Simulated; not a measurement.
# W: a line through a two-coordinate scan

Aim: follow the energy of W (Im-3m, No. 229; 1 atom in the cell) along one coordinate, length along [111] over the lengths across it, with the other held at volume per atom = 13.57 Å³.

The COD cell was measured well above room temperature, so it is larger than a cold one.

Method: DFT LDA, scalar-relativistic, plane waves, PAW.

25 further runs of the same task are left out: 1 that didn't finish, 24 set aside as unsound or not needed.

### Step 1. The system as given

Symmetry: Im-3m, No. 229, cubic system. The conventional cell has a = 3.136 Å, b = 3.136 Å, c = 3.136 Å, α = 90.00°, β = 90.00°, γ = 90.00°. W (site symmetry m-3m) has 8 W at 2.72 Å as nearest neighbours.

As a file:

```cif
data_structure
_symmetry_space_group_name_H-M 'Im-3m'
_symmetry_Int_Tables_number 229
_cell_length_a 3.1362
_cell_length_b 3.1362
_cell_length_c 3.1362
_cell_angle_alpha 90.000
_cell_angle_beta 90.000
_cell_angle_gamma 90.000
_cell_volume 30.85
loop_
_atom_site_label
_atom_site_type_symbol
_atom_site_symmetry_multiplicity
_atom_site_Wyckoff_symbol
_atom_site_fract_x
_atom_site_fract_y
_atom_site_fract_z
_atom_site_occupancy
W1 W 2 a 0.00000 0.00000 0.00000 1
```

It is the result of an earlier relaxation at this level (volume 15.42 Å³/atom; gap on the mesh: none (metal)).

### Step 2. Plan of the line

The energy is mapped over volume and the cell's shape.

- volume per atom: 7 values from 13.57 to 17.27 Å³
- length along [111] over the lengths across it, relative to the cubic cell: 9 values from 0.452 to 2.211

Nothing else is relaxed (symmetry fixes all fractional coordinates). Energies count from the relaxed crystal. Points are written as (first, second).

### Step 3. Point (13.57 Å³, 0.551)

Contents of input.yaml:

```yaml
crystal:
  lattice:
    - [-2.1063074146, 1.5584292789, 1.5584292789]
    - [1.5584292789, -2.1063074146, 1.5584292789]
    - [1.5584292789, 1.5584292789, -2.1063074146]
  atoms:
    - { symbol: W, position: [0.0, 0.0, 0.0] }
basis:
  ecutwfc: 420
kpoints:
  mp_grid: { grid: [22, 22, 22] }
hamiltonian:
  xc: lda
  pseudopotentials: { kind: paw, paw: { folder: soft_1 } }
scf:
  occupations: { method: gaussian, width: 0.15 }
output:
  forces: true
  stress: true
  eigenvalues: true
```

On the command line:

```console
> dft run input.yaml --threads 1 --pin off --max-ram 2048MiB --backend cpu --events-out ev --progress --plain --runs-dir out
```

The log of the run, cut to the lines that bear on the results:

```text
Warning: <dir> the record states the generating functional pbe (its physics header spells it `PBE`), which answers neither for hamiltonian.xc's functional nor for the lda family's — results may be inconsistent (PPs are generated against a specific XC)
Warning: RAYON_NUM_THREADS=1 ignored (pool sized by the plan → 1); use --threads N
[...]
Pseudopotentials: kind: paw
Pseudopotential: W, paw, valence charge 14, recommended cutoff 420 eV (normal), <dir>
Functional definition: SPW92
[...]
Crystal: 1 atoms, lattice volume = 13.572 Å³
Basis set: ecut = 420 eV, 259 PW (Γ)
Bands: 11, of which v1, the nominal top of the filled ones, is band 7 counted from 1 (6 counted from 0)
Symmetry: 12 space group operations
Space group: R-3m (ITA 166), of the structure as read, at distance tolerance 2.4e-5 Å
k-points: 1024 of 10648
[...]
SCF iter   1: F=—  HF=-10120.292920 eV  |F-HF|=—  |Δ(HF+E_count)|=         —  Δρ=1.03e-1  dr2=1.48e0  ethr=3.10e-3  ⟨swp⟩=5.2  Hψ=71245  notcnv=0
[...]
SCF iter   6: F=-10119.607955 eV  HF=-10119.607955 eV  |F-HF|=4.16e-8  |Δ(HF+E_count)|=   5.25e-7  Δρ=1.94e-5  dr2=4.85e-8  ethr=7.14e-10  ⟨swp⟩=6.5  Hψ=55608  notcnv=0
[...]
SCF converged after 6 iterations
Free energy (F): -10119.607955 eV
[...]
E sigma→0 (E₀):  -10119.603730 eV
Entropy (-TS):   -0.008448 eV (-8.448 meV/atom)
Fermi energy:    26.365022 eV
[...]
--- Forces (eV/Å), atoms counted from 1 ---
  atom   1  W      0.00000000     0.00000000     0.00000000
[...]
--- Stress (GPa, compression-positive) ---
      317.442984     318.157158     318.157158
      318.157158     317.442984     318.157158
      318.157158     318.157158     317.442984
  P = ⅓ Tr σ = 317.4430 GPa (3174.430 kbar)
--- Band table (eV; the first three rows and the last of 1024) ---
  k-point 0: bands = ["-51.4211", "-14.2016", "-14.2016", "-3.6018", "14.5316", "20.2872", "21.7855", "21.7855", "34.7901", "40.2463", "40.2463"]
[...]
```

Wall time 14 s (1 thread of Arm Neoverse V1, shared host); peak memory 0.42 GiB.

On the map this point reads 11079 meV/atom.

### Step 4. The run at (13.57 Å³, 0.672)

input.yaml, as its differences from that of step 3:

```diff
@@ -2,5 +2,5 @@
   lattice:
-    - [-2.1063074146, 1.5584292789, 1.5584292789]
-    - [1.5584292789, -2.1063074146, 1.5584292789]
-    - [1.5584292789, 1.5584292789, -2.1063074146]
+    - [-1.9023656685, 1.5278954918, 1.5278954918]
+    - [1.5278954918, -1.9023656685, 1.5278954918]
+    - [1.5278954918, 1.5278954918, -1.9023656685]
   atoms:
```

On the command line:

```console
> dft run input.yaml --threads 1 --pin off --max-ram 2048MiB --backend cpu --events-out ev --progress --plain --runs-dir out
```

The log of the run, cut to the lines that bear on the results:

```text
Warning: <dir> the record states the generating functional pbe (its physics header spells it `PBE`), which answers neither for hamiltonian.xc's functional nor for the lda family's — results may be inconsistent (PPs are generated against a specific XC)
Warning: RAYON_NUM_THREADS=1 ignored (pool sized by the plan → 1); use --threads N
[...]
[... 3 set-up lines as earlier in the session ...]
[...]
Crystal: 1 atoms, lattice volume = 13.572 Å³
Basis set: ecut = 420 eV, 279 PW (Γ)
Bands: 11, of which v1, the nominal top of the filled ones, is band 7 counted from 1 (6 counted from 0)
[... 2 set-up lines as earlier in the session ...]
k-points: 1024 of 10648
[...]
SCF iter   1: F=—  HF=-10127.123936 eV  |F-HF|=—  |Δ(HF+E_count)|=         —  Δρ=7.01e-2  dr2=4.78e-1  ethr=3.10e-3  ⟨swp⟩=4.8  Hψ=60351  notcnv=0
[...]
SCF iter   6: F=-10126.873158 eV  HF=-10126.873158 eV  |F-HF|=9.39e-10  |Δ(HF+E_count)|=   6.70e-7  Δρ=9.63e-6  dr2=3.19e-9  ethr=7.14e-10  ⟨swp⟩=5.5  Hψ=54001  notcnv=0
[...]
SCF converged after 6 iterations
Free energy (F): -10126.873158 eV
[...]
E sigma→0 (E₀):  -10126.869868 eV
Entropy (-TS):   -0.006580 eV (-6.580 meV/atom)
Fermi energy:    26.380497 eV
[...]
--- Forces (eV/Å), atoms counted from 1 ---
  atom   1  W      0.00000000     0.00000000     0.00000000
[...]
--- Stress (GPa, compression-positive) ---
      141.570078     136.542787     136.542787
      136.542787     141.570078     136.542787
      136.542787     136.542787     141.570078
  P = ⅓ Tr σ = 141.5701 GPa (1415.701 kbar)
--- Band table (eV; the first three rows and the last of 1024) ---
  k-point 0: bands = ["-48.7243", "-12.2369", "-12.2369", "-7.8630", "15.9817", "19.8746", "23.6002", "23.6002", "34.5275", "34.5275", "36.6129"]
[...]
```

It took 12 s on 1 thread of Arm Neoverse V1, shared host; peak memory 0.42 GiB.

That is 3814 meV/atom from the zero.

### Step 5. The run at (13.57 Å³, 0.820)

Contents of input.yaml:

```yaml
crystal:
  lattice:
    - [-1.7016277416, 1.5090916048, 1.5090916048]
    - [1.5090916048, -1.7016277416, 1.5090916048]
    - [1.5090916048, 1.5090916048, -1.7016277416]
  atoms:
    - { symbol: W, position: [0.0, 0.0, 0.0] }
basis:
  ecutwfc: 420
kpoints:
  mp_grid: { grid: [22, 22, 22] }
hamiltonian:
  xc: lda
  pseudopotentials: { kind: paw, paw: { folder: soft_1 } }
scf:
  occupations: { method: gaussian, width: 0.15 }
output:
  forces: true
  stress: true
  eigenvalues: true
  write_density: true
  write_potential: true
  elf: true
  volumetric_format: npy
```

On the command line:

```console
> dft run input.yaml --threads 1 --pin off --max-ram 2048MiB --backend cpu --events-out ev --progress --plain --runs-dir out
```

The log of the run, cut to the lines that bear on the results:

```text
[...]
SCF converged after 6 iterations
Free energy (F): -10129.722805 eV
[...]
E sigma→0 (E₀):  -10129.720360 eV
Entropy (-TS):   -0.004890 eV (-4.890 meV/atom)
Fermi energy:    26.379626 eV
[...]
--- Forces (eV/Å), atoms counted from 1 ---
  atom   1  W     -0.00000000     0.00000000    -0.00000000
[...]
--- Stress (GPa, compression-positive) ---
       70.878379      46.923563      46.923563
       46.923563      70.878379      46.923563
       46.923563      46.923563      70.878379
  P = ⅓ Tr σ = 70.8784 GPa (708.784 kbar)
--- Band table (eV; the first three rows and the last of 1024) ---
  k-point 0: bands = ["-47.8942", "-11.3695", "-11.3695", "-10.0567", "15.9487", "21.9371", "24.8473", "24.8473", "30.4906", "30.4906", "38.7465"]
[...]
```

Run time: 16 s. Hardware: 1 thread of Arm Neoverse V1, shared host; peak memory 0.41 GiB.

Axes a, b and c in the maps are those of this run's conventional cell (a, b, c = 4.541, 4.541, 2.280 Å).

Density in a lattice plane of the grid's cell (edges 4.54 and 2.28 Å, at 0.000 of the third edge), which holds W.

Values in e/Å³, 6 rows by 12 columns:
```
5.72 4.46 1.31 0.42 0.33 0.34 0.35 0.34 0.33 0.42 1.31 4.46
2.28 1.45 0.58 0.35 0.33 0.37 0.40 0.37 0.33 0.35 0.58 1.45
0.92 0.71 0.45 0.34 0.33 0.38 0.41 0.38 0.33 0.34 0.45 0.71
2.28 1.45 0.58 0.35 0.33 0.37 0.40 0.37 0.33 0.35 0.58 1.45
5.72 4.46 1.31 0.42 0.33 0.34 0.35 0.34 0.33 0.42 1.31 4.46
5.09 5.75 2.06 0.47 0.33 0.32 0.33 0.32 0.33 0.47 2.06 5.75
```
Columns run along the first of these edges and rows up along the second, over one cell in 12 and 6 even steps from the bottom left corner. Atoms in the plane (fractional): W at (0.00, 0.00).

ELF in the same plane.

Ten even steps from '0' (0.01) to '9' (0.72):
```
358973345655555654337985
889742355554445555324798
887533455554445555433578
654434565544444556543445
444455665544444556655444
654434565544444556543445
887533455554445555433578
889742355554445555324798
358973345655555654337985
027984345655555654348972
```
Columns run along the first of these edges and rows up along the second, over one cell in 24 and 10 even steps from the bottom left corner. Atoms in the plane (fractional): W at (0.00, 0.00).

Both are smooth fields of the valence electrons: close to the nuclei they are not physical.

The highest ELF values outside the cores: 0.48 between the atoms, 1.6 Å from W.

On the map this point reads 964 meV/atom.

### Step 6. The run at (13.57 Å³, 1.000)

Contents of input.yaml:

```yaml
crystal:
  lattice:
    - [-1.5026619399, 1.5026619399, 1.5026619399]
    - [1.5026619399, -1.5026619399, 1.5026619399]
    - [1.5026619399, 1.5026619399, -1.5026619399]
  atoms:
    - { symbol: W, position: [0.0, 0.0, 0.0] }
basis:
  ecutwfc: 420
kpoints:
  mp_grid: { grid: [22, 22, 22] }
hamiltonian:
  xc: lda
  pseudopotentials: { kind: paw, paw: { folder: soft_1 } }
scf:
  occupations: { method: gaussian, width: 0.15 }
output:
  forces: true
  stress: true
  eigenvalues: true
```

On the command line:

```console
> dft run input.yaml --threads 1 --pin off --max-ram 2048MiB --backend cpu --events-out ev --progress --plain --runs-dir out
```

The log of the run, cut to the lines that bear on the results:

```text
[...]
SCF converged after 6 iterations
Free energy (F): -10130.401131 eV
[...]
E sigma→0 (E₀):  -10130.398282 eV
Entropy (-TS):   -0.005699 eV (-5.699 meV/atom)
Fermi energy:    26.308725 eV
[...]
--- Forces (eV/Å), atoms counted from 1 ---
  atom   1  W      0.00000000    -0.00000000     0.00000000
[...]
--- Stress (GPa, compression-positive) ---
       55.476271      -0.000000      -0.000000
       -0.000000      55.476271       0.000000
       -0.000000       0.000000      55.476271
  P = ⅓ Tr σ = 55.4763 GPa (554.763 kbar)
--- Band table (eV; the first three rows and the last of 328) ---
  k-point 0: bands = ["-47.7259", "-10.9590", "-10.9590", "-10.9590", "15.8553", "24.6900", "24.6900", "24.6900", "28.8084", "28.8084", "41.1932"]
[...]
```

Wall time 3.3 s (1 thread of Arm Neoverse V1, shared host); peak memory 0.31 GiB.

On the map this point reads 286 meV/atom.

### Step 7. Changed: ecutwfc left out

input.yaml, as its differences from that of step 6:

```diff
@@ -7,4 +7,2 @@
     - { symbol: W, position: [0.0, 0.0, 0.0] }
-basis:
-  ecutwfc: 420
 kpoints:
@@ -18,3 +16,3 @@
   forces: true
+  eigenvalues: true
   stress: true
-  eigenvalues: true
```

On the command line:

```console
> dft run input.yaml --threads 1 --pin off --max-ram 2048MiB --backend cpu --events-out ev --progress --plain --runs-dir out
```

The log of the run, cut to the lines that bear on the results:

```text
Warning: <dir> the record states the generating functional pbe (its physics header spells it `PBE`), which answers neither for hamiltonian.xc's functional nor for the lda family's — results may be inconsistent (PPs are generated against a specific XC)
Warning: RAYON_NUM_THREADS=1 ignored (pool sized by the plan → 1); use --threads N
[...]
[... 3 set-up lines as earlier in the session ...]
[...]
Crystal: 1 atoms, lattice volume = 13.572 Å³
Basis set: ecut = 420 eV, 249 PW (Γ)
Bands: 11, of which v1, the nominal top of the filled ones, is band 7 counted from 1 (6 counted from 0)
Symmetry: 48 space group operations
Space group: Im-3m (ITA 229), of the structure as read, at distance tolerance 2.4e-5 Å
k-points: 328 of 10648
[...]
SCF iter   1: F=—  HF=-10130.554009 eV  |F-HF|=—  |Δ(HF+E_count)|=         —  Δρ=5.96e-2  dr2=3.46e-1  ethr=3.10e-3  ⟨swp⟩=5.0  Hψ=18989  notcnv=0
[...]
SCF iter   6: F=-10130.401131 eV  HF=-10130.401131 eV  |F-HF|=2.73e-11  |Δ(HF+E_count)|=   6.74e-9  Δρ=8.36e-7  dr2=4.95e-11  ethr=1.42e-10  ⟨swp⟩=1.9  Hψ=11000  notcnv=0
[...]
SCF converged after 6 iterations
Free energy (F): -10130.401131 eV
[...]
E sigma→0 (E₀):  -10130.398282 eV
Entropy (-TS):   -0.005699 eV (-5.699 meV/atom)
Fermi energy:    26.308725 eV
[...]
--- Forces (eV/Å), atoms counted from 1 ---
  atom   1  W      0.00000000    -0.00000000     0.00000000
[...]
--- Stress (GPa, compression-positive) ---
       55.476271      -0.000000      -0.000000
       -0.000000      55.476271       0.000000
       -0.000000       0.000000      55.476271
  P = ⅓ Tr σ = 55.4763 GPa (554.763 kbar)
--- Band table (eV; the first three rows and the last of 328) ---
  k-point 0: bands = ["-47.7259", "-10.9590", "-10.9590", "-10.9590", "15.8553", "24.6900", "24.6900", "24.6900", "28.8084", "28.8084", "41.1932"]
[...]
```

Run time: 3.4 s. Hardware: 1 thread of Arm Neoverse V1, shared host; peak memory 0.3 GiB.

```csv
run,ending,energy change,pressure (GPa),gap (eV),force (eV/Å),cycles,time
step 6,converged,0,55.5,0.00,0.00,6,3.3 s
variant,converged,0.0 meV/atom,55.5,0.00,0.00,6,3.4 s
```

The changed keys (ecutwfc) make no visible difference here (energy 0.0 meV/atom).

### Step 8. Grid point (13.57 Å³, 1.219)

input.yaml, as its differences from that of step 6:

```diff
@@ -2,5 +2,5 @@
   lattice:
-    - [-1.5026619399, 1.5026619399, 1.5026619399]
-    - [1.5026619399, -1.5026619399, 1.5026619399]
-    - [1.5026619399, 1.5026619399, -1.5026619399]
+    - [-1.3036564369, 1.5093834184, 1.5093834184]
+    - [1.5093834184, -1.3036564369, 1.5093834184]
+    - [1.5093834184, 1.5093834184, -1.3036564369]
   atoms:
```

On the command line:

```console
> dft run input.yaml --threads 1 --pin off --max-ram 2048MiB --backend cpu --events-out ev --progress --plain --runs-dir out
```

The log of the run, cut to the lines that bear on the results:

```text
[...]
SCF converged after 6 iterations
Free energy (F): -10129.994469 eV
[...]
E sigma→0 (E₀):  -10129.991367 eV
Entropy (-TS):   -0.006203 eV (-6.203 meV/atom)
Fermi energy:    26.473558 eV
[...]
--- Forces (eV/Å), atoms counted from 1 ---
  atom   1  W      0.00000000     0.00000000     0.00000000
[...]
--- Stress (GPa, compression-positive) ---
       65.098844     -21.992511     -21.992511
      -21.992511      65.098844     -21.992511
      -21.992511     -21.992511      65.098844
  P = ⅓ Tr σ = 65.0988 GPa (650.988 kbar)
--- Band table (eV; the first three rows and the last of 1024) ---
  k-point 0: bands = ["-47.7974", "-11.2955", "-10.7646", "-10.7646", "15.9235", "22.7731", "22.7731", "27.4536", "29.8315", "29.8315", "40.4256"]
[...]
```

Wall time 10 s (1 thread of Arm Neoverse V1, shared host); peak memory 0.42 GiB.

Energy on the map's scale: 692 meV/atom.

### Step 9. The run at (13.57 Å³, 1.487)

input.yaml, as its differences from that of step 8:

```diff
@@ -2,5 +2,5 @@
   lattice:
-    - [-1.3036564369, 1.5093834184, 1.5093834184]
-    - [1.5093834184, -1.3036564369, 1.5093834184]
-    - [1.5093834184, 1.5093834184, -1.3036564369]
+    - [-1.1027968855, 1.5302239315, 1.5302239315]
+    - [1.5302239315, -1.1027968855, 1.5302239315]
+    - [1.5302239315, 1.5302239315, -1.1027968855]
   atoms:
```

On the command line:

```console
> dft run input.yaml --threads 1 --pin off --max-ram 2048MiB --backend cpu --events-out ev --progress --plain --runs-dir out
```

The log of the run, cut to the lines that bear on the results:

```text
Warning: <dir> the record states the generating functional pbe (its physics header spells it `PBE`), which answers neither for hamiltonian.xc's functional nor for the lda family's — results may be inconsistent (PPs are generated against a specific XC)
Warning: RAYON_NUM_THREADS=1 ignored (pool sized by the plan → 1); use --threads N
[...]
[... 3 set-up lines as earlier in the session ...]
[...]
Crystal: 1 atoms, lattice volume = 13.572 Å³
Basis set: ecut = 420 eV, 255 PW (Γ)
Bands: 11, of which v1, the nominal top of the filled ones, is band 7 counted from 1 (6 counted from 0)
[... 2 set-up lines as earlier in the session ...]
k-points: 1024 of 10648
[...]
SCF iter   1: F=—  HF=-10129.215988 eV  |F-HF|=—  |Δ(HF+E_count)|=         —  Δρ=5.72e-2  dr2=2.31e-1  ethr=3.10e-3  ⟨swp⟩=5.0  Hψ=59120  notcnv=0
[...]
SCF iter   5: F=-10129.115085 eV  HF=-10129.115085 eV  |F-HF|=2.01e-8  |Δ(HF+E_count)|=   3.10e-6  Δρ=2.87e-5  dr2=4.43e-8  ethr=7.14e-10  ⟨swp⟩=3.9  Hψ=57569  notcnv=0
[...]
SCF converged after 5 iterations
Free energy (F): -10129.115085 eV
[...]
E sigma→0 (E₀):  -10129.112663 eV
Entropy (-TS):   -0.004845 eV (-4.845 meV/atom)
Fermi energy:    26.429495 eV
[...]
--- Forces (eV/Å), atoms counted from 1 ---
  atom   1  W      0.00000000     0.00000000    -0.00000000
[...]
--- Stress (GPa, compression-positive) ---
       82.306170     -27.525726     -27.525726
      -27.525726      82.306170     -27.525726
      -27.525726     -27.525726      82.306170
  P = ⅓ Tr σ = 82.3062 GPa (823.062 kbar)
--- Band table (eV; the first three rows and the last of 1024) ---
  k-point 0: bands = ["-47.8611", "-11.2197", "-10.6795", "-10.6795", "16.0525", "21.0165", "21.0165", "30.2469", "31.6408", "31.6408", "40.9844"]
[...]
```

It took 9.2 s on 1 thread of Arm Neoverse V1, shared host; peak memory 0.42 GiB.

Energy on the map's scale: 1572 meV/atom.

[end of part 1 of 2]
